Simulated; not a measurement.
# CH₆S₂Si: one molecule under many settings, part 2 of 2

Gaussian basis; the settings change from run to run. Earlier steps stand in the parts before.

**9. B2PLYP/STO-3G**

Set apart from the defaults: atoms shaken by 0.15 Å.

The input, in.yaml:

```yaml
crystal:
  periodic: [false, false, false]
  atoms:
    - {symbol: Si, position_ang: [-0.942082, 1.379022, -0.430362]}
    - {symbol: S, position_ang: [-0.175349, 0.159940, 1.016606]}
    - {symbol: C, position_ang: [0.631439, -0.953870, 0.748157]}
    - {symbol: S, position_ang: [1.363786, -0.995454, -0.965755]}
    - {symbol: H, position_ang: [-1.892274, -0.044283, -0.765032]}
    - {symbol: H, position_ang: [-2.031667, 2.378531, 0.117645]}
    - {symbol: H, position_ang: [0.031068, 1.809355, -1.671127]}
    - {symbol: H, position_ang: [1.532851, -1.166524, 1.521176]}
    - {symbol: H, position_ang: [-0.019867, -1.562243, 0.710747]}
    - {symbol: H, position_ang: [2.157722, -0.134218, -0.326540]}
basis:
  gaussian: {orbitals: STO-3G}
hamiltonian: {xc: {name: B2PLYP}}
output: {forces: true}
```

Started as:

```console
$ dft run in.yaml --threads 2 --pin off --events-out ev --progress --plain --max-ram 4352MiB
```

Output:

```text
Functional definition: B2PLYP
  name "B2PLYP"
  cite "Grimme, J. Chem. Phys. 124, 034108 (2006) doi:10.1063/1.2148954"
  cite "Becke, Phys. Rev. A 38, 3098 (1988) doi:10.1103/PhysRevA.38.3098"
  cite "Lee, Yang & Parr, Phys. Rev. B 37, 785 (1988) doi:10.1103/PhysRevB.37.785"
  parameter a = 0.53
  parameter c = 0.27
  exchange = (1 - a)*b88_x + a*exact_x
  correlation = (1 - c)*lyp_c + c*(mp2_os + mp2_ss)
450 factors; integrals over basis functions are off by at most 2.9e-5 eV
mean field evaluation 1: about -30310.7044 eV, gradient 2.0e1 eV
mean field evaluation 2: about -30310.7494 eV, gradient 2.0e1 eV
mean field evaluation 4: about -30312.4588 eV, gradient 6.8e-1 eV
mean field evaluation 8: about -30312.4606 eV, gradient 6.0e-3 eV
mean field -30312.46056908 eV, -1113.9623793899 hartree, gradient 1.4e-6 eV, S^2 0.000000; 0 other end points of the search recorded, 0 dependent functions left out
16 core orbitals not correlated: weight in the atoms' cores, before any rotation towards them, 1.000 or more for the frozen orbitals, at most 0.000 for the correlated occupied ones
reference -30312.46068695 eV, -1113.9623837218 hartree; 13, 13 occupied and 9, 9 virtual orbitals, 450 factors
second order -5.26227548 eV of doubles, -0.00000000 eV of singles
the calculation of the forces begins
mean field evaluation 16: about -30312.4192 eV, gradient 1.0e-1 eV
Total energy: -30313.88150134 eV, -1114.0145976872 hartree
Atom 0 at    -0.942082     1.379022    -0.430362 Å, force    -3.402994    -2.269636    -4.483955 eV/Å
Atom 1 at    -0.175349     0.159940     1.016606 Å, force   -14.620650    26.170414    11.954411 eV/Å
Atom 2 at     0.631439    -0.953870     0.748157 Å, force    24.295132   -12.537892    -5.465687 eV/Å
Atom 3 at     1.363786    -0.995454    -0.965755 Å, force     0.907402    -0.569193     0.502029 eV/Å
Atom 4 at    -1.892274    -0.044283    -0.765032 Å, force     1.498407     4.142934    -0.974246 eV/Å
Atom 5 at    -2.031667     2.378531     0.117645 Å, force     2.428170    -1.375959    -0.714619 eV/Å
Atom 6 at     0.031068     1.809355    -1.671127 Å, force    -2.157296    -0.487779     2.552038 eV/Å
Atom 7 at     1.532851    -1.166524     1.521176 Å, force    -2.365863    -0.058494    -1.997900 eV/Å
Atom 8 at    -0.019867    -1.562243     0.710747 Å, force    -7.935597   -13.798157    -0.115558 eV/Å
Atom 9 at     2.157722    -0.134218    -0.326540 Å, force     1.353288     0.783762    -1.256513 eV/Å
Dipole moment:     0.080602     0.341648    -0.070545 e Å
```

It took 2.2 s on 2 threads of Arm Neoverse V1, shared host.

Largest force 32.273 eV/Å, dipole 1.72 D.

**10. r2SCAN/aug-cc-pVDZ**

This run has unrestricted orbitals, relativity set to scalar.

The input, in.yaml:

```yaml
crystal:
  periodic: [false, false, false]
  atoms:
    - {symbol: Si, position_ang: [-1.136072, 1.120604, -0.428297]}
    - {symbol: S, position_ang: [-0.051185, 0.510372, 1.310450]}
    - {symbol: C, position_ang: [0.610653, -1.079657, 0.736032]}
    - {symbol: S, position_ang: [1.467285, -1.070401, -0.849152]}
    - {symbol: H, position_ang: [-1.882222, -0.038987, -0.981577]}
    - {symbol: H, position_ang: [-2.077394, 2.150816, 0.078665]}
    - {symbol: H, position_ang: [-0.283875, 1.718574, -1.483484]}
    - {symbol: H, position_ang: [1.268393, -1.435440, 1.528488]}
    - {symbol: H, position_ang: [-0.201474, -1.798494, 0.618457]}
    - {symbol: H, position_ang: [2.368989, -0.128587, -0.526682]}
basis:
  gaussian: {orbitals: aug-cc-pVDZ}
magnetization: {spin_polarized: true, initial_magnetization: 0}
hamiltonian: {xc: {name: r2SCAN}, pseudopotentials: {relativity: scalar}}
```

Launched as before.

Output:

```text
Functional definition: r2SCAN
  name "r2SCAN"
  cite "Furness, Kaplan, Ning, Perdew & Sun, J. Phys. Chem. Lett. 11, 8208 (2020) doi:10.1021/acs.jpclett.0c02405"
  cite "Furness, Kaplan, Ning, Perdew & Sun, J. Phys. Chem. Lett. 11, 9248 (2020) doi:10.1021/acs.jpclett.0c03077"
  parent r2scan
  parameter k0 = 0.174
  parameter k1 = 0.065
  parameter a1 = 4.9479
  exchange = r2scan_x(k0 = k0, k1 = k1, a1 = a1)
  correlation = r2scan_c
1629 factors; their error is unknown
mean field evaluation 1: about -30743.0675 eV, gradient 3.2e1 eV
mean field evaluation 2: about -30734.7811 eV, gradient 4.8e1 eV
mean field evaluation 4: about -30748.2347 eV, gradient 1.7e0 eV
mean field evaluation 8: about -30748.2502 eV, gradient 3.9e-2 eV
mean field evaluation 16: about -30748.2006 eV, gradient 9.5e-5 eV
mean field -30748.20063786 eV, -1129.9755315625 hartree, gradient 1.3e-5 eV, S^2 0.000000; 0 other end points of the search recorded, 0 dependent functions left out
reference -30748.20067639 eV, -1129.9755329784 hartree; 29, 29 occupied and 129, 129 virtual orbitals, 1629 factors
Total energy: -30748.20067639 eV, -1129.9755329784 hartree
Relativity: scalar
```

Wall time 14 s (2 threads of Arm Neoverse V1, shared host); peak memory 0.35 GiB.

⟨S²⟩ 0.000.

**11. The runs in one table**

```
             level  charge  multiplicity  geometry  functions  energy (eV)   time
   revPBE0/cc-pVTZ       0             1   relaxed        216   -30680.500  9.5 s
       RPBE/STO-3G       0             3    shaken         38   -30330.097  3.9 s
    B97/cc-pVTZ-DK       1             2    scaled        216   -30746.149   32 s
  SVWN5/def2-TZVPD       0             1    shaken        226   -30566.290  2.7 s
   PBE-QIDH/STO-3G       0             1   relaxed         38   -30317.936    7 s
SVWN5/x2c-TZVPPall       0             1    shaken        241   -30643.300  2.3 s
      BLYP/cc-pVTZ       0             1   relaxed        216   -30684.663  2.8 s
     B2PLYP/STO-3G       0             1    shaken         38   -30313.882  2.2 s
r2SCAN/aug-cc-pVDZ       0             1   relaxed        158   -30748.201   14 s
```

**12. What came out**

The summary covers parts 1 to 2.

```
                                         quantity                 value
                                             runs                     9
                                         quickest  B2PLYP/STO-3G, 2.2 s
                                          slowest  B97/cc-pVTZ-DK, 32 s
spread of total energies, same state and geometry              430.3 eV
                  dipole, same state and geometry        0.23 to 0.59 D
```

Run time spans a factor of 15, from B2PLYP/STO-3G to B97/cc-pVTZ-DK. The jobs differ in tasks and options as well as level. Total energies at one charge and spin differ by 430 eV between levels, so only differences within one level mean anything. Some of these runs are scalar-relativistic and others not, which shifts the totals of all-electron atoms past neon by eV; core potentials, where a basis has them, take the core out of the total altogether. At the PBE0-D4/def2-TZVP geometry and in the same state, runs without warnings or point charges leave forces up to 1.29 eV/Å (PBE-QIDH/STO-3G), against 32.3 eV/Å where the atoms were moved.
